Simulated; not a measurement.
Program: an electronic-structure code.

input.yaml

```yaml
crystal:
  lattice:
    - [5.728979, 0.0, 0.0]
    - [2.86449, 4.961441, 0.0]
    - [0.0, 0.0, 17.847115]
  atoms:
    - { symbol: Mg, position: [0.0, 0.0, 0.0560315] }
    - { symbol: O, position: [0.3333333, 0.8333333, 0.1215559] }
    - { symbol: Mg, position: [0.0, 0.5, 0.0560315] }
    - { symbol: O, position: [0.3333333, 0.3333333, 0.1215559] }
    - { symbol: Mg, position: [0.5, 0.0, 0.0560315] }
    - { symbol: O, position: [0.8333333, 0.8333333, 0.1215559] }
    - { symbol: Mg, position: [0.5, 0.5, 0.0560315] }
    - { symbol: O, position: [0.8333333, 0.3333333, 0.1215559] }
    - { symbol: Mg, position: [0.6646055, 0.67080807, 0.19784418] }
    - { symbol: O, position: [0.00028359, 0.50028902, 0.25856475] }
    - { symbol: Mg, position: [0.66461578, 0.16462017, 0.19783537] }
    - { symbol: O, position: [0.00029263, 0.99943671, 0.2585672] }
    - { symbol: Mg, position: [0.16666771, 0.6666721, 0.19885985] }
    - { symbol: O, position: [0.49943173, 0.50029455, 0.25856783] }
    - { symbol: Mg, position: [0.17080385, 0.16461164, 0.19784498] }
    - { symbol: O, position: [0.50001616, 1.00001656, 0.26224483] }
    - { symbol: Mg, position: [0.33397759, 0.3320579, 0.3429079] }
    - { symbol: O, position: [0.67590149, 0.17589657, 0.39686459] }
    - { symbol: Mg, position: [0.3339649, 0.83397168, 0.34290895] }
    - { symbol: O, position: [0.67590226, 0.64819645, 0.39685165] }
    - { symbol: Mg, position: [0.83333146, 0.3333404, 0.32309239] }
    - { symbol: O, position: [0.14819989, 0.17590629, 0.39685192] }
    - { symbol: Mg, position: [0.83205791, 0.83397543, 0.34290967] }
    - { symbol: O, position: [0.16666359, 0.66666173, 0.40144269] }
    - { symbol: Mg, position: [0.83335779, 0.33335069, 0.45774154] }
basis:
  ecutwfc: 500.0
kpoints:
  mp_grid: { grid: [2, 2, 1] }
hamiltonian:
  xc: r2scan
  pseudopotentials: { kind: paw, paw: { folder: soft_1 } }
scf:
  occupations: { method: gaussian, width: 0.05 }
  lower_state_search: "off"
  max_iter: 67
neb:
  images: 3
  f_tol: 0.05
  max_iterations: 8
  order_check: false
  constraints: [{ sites: [0, 1, 2, 3, 4, 5, 6, 7] }]
  final_atoms:
    - { symbol: Mg, position: [0.0, 0.0, 0.05603147] }
    - { symbol: O, position: [0.3333333, 0.83333337, 0.12155595] }
    - { symbol: Mg, position: [-3.0e-08, 0.50000003, 0.05603147] }
    - { symbol: O, position: [0.33333333, 0.33333334, 0.12155595] }
    - { symbol: Mg, position: [0.50000003, -3.0e-08, 0.05603147] }
    - { symbol: O, position: [0.83333332, 0.83333334, 0.12155595] }
    - { symbol: Mg, position: [0.5, 0.5, 0.05603147] }
    - { symbol: O, position: [0.83333335, 0.33333331, 0.12155595] }
    - { symbol: Mg, position: [0.66778209, 0.6677821, 0.19855628] }
    - { symbol: O, position: [0.00059976, 0.49881495, 0.259796] }
    - { symbol: Mg, position: [0.66774842, 0.16446483, 0.19856403] }
    - { symbol: O, position: [0.00057325, 1.00057326, 0.25981446] }
    - { symbol: Mg, position: [0.16446483, 0.66774843, 0.19856403] }
    - { symbol: O, position: [0.50000966, 0.50000967, 0.25845014] }
    - { symbol: Mg, position: [0.16666135, 0.16666135, 0.19699186] }
    - { symbol: O, position: [0.49881494, 1.00059977, 0.259796] }
    - { symbol: Mg, position: [0.33068225, 0.33068226, 0.33360907] }
    - { symbol: O, position: [0.65976728, 0.18045276, 0.39748455] }
    - { symbol: Mg, position: [0.33076111, 0.83854103, 0.33357924] }
    - { symbol: O, position: [0.65985177, 0.65985178, 0.39743564] }
    - { symbol: Mg, position: [0.83854102, 0.33076112, 0.33357924] }
    - { symbol: O, position: [0.1666237, 0.1666237, 0.39739525] }
    - { symbol: Mg, position: [0.83341409, 0.8334141, 0.3505056] }
    - { symbol: O, position: [0.18045276, 0.65976729, 0.39748455] }
    - { symbol: Mg, position: [0.50009816, 0.50009817, 0.45484335] }
  optimiser: cg
```

Command:

```bash
$ dft run input.yaml --threads 4 --pin off --max-ram 10240MiB --backend cpu --events-out ev --progress --plain --runs-dir out
```

Problem. What happens when this is run?

Solution. The program refused the input.

```
Error: YAML parse error: error: line 75 column 14: unknown variant `cg`, expected one of quadratic_models, fire, lbfgs
  --> <input>:75:14
   |
73 |     - { symbol: O, position: [0.18045276, 0.65976729, 0.39748455] }
74 |     - { symbol: Mg, position: [0.50009816, 0.50009817, 0.45484335] }
75 |   optimiser: cg
   |              ^ unknown variant `cg`, expected one of quadratic_models, fire, lbfgs
76 | checkpoint: { write: ck, compress: false, write_wavefunctions: false, write_ev…
```

Timing: the r2SCAN path search behind this (25 atoms in its input) lasted 0.03 s of wall time on 4 threads of Arm Neoverse V1. The host was shared with other jobs. The program was a development build.
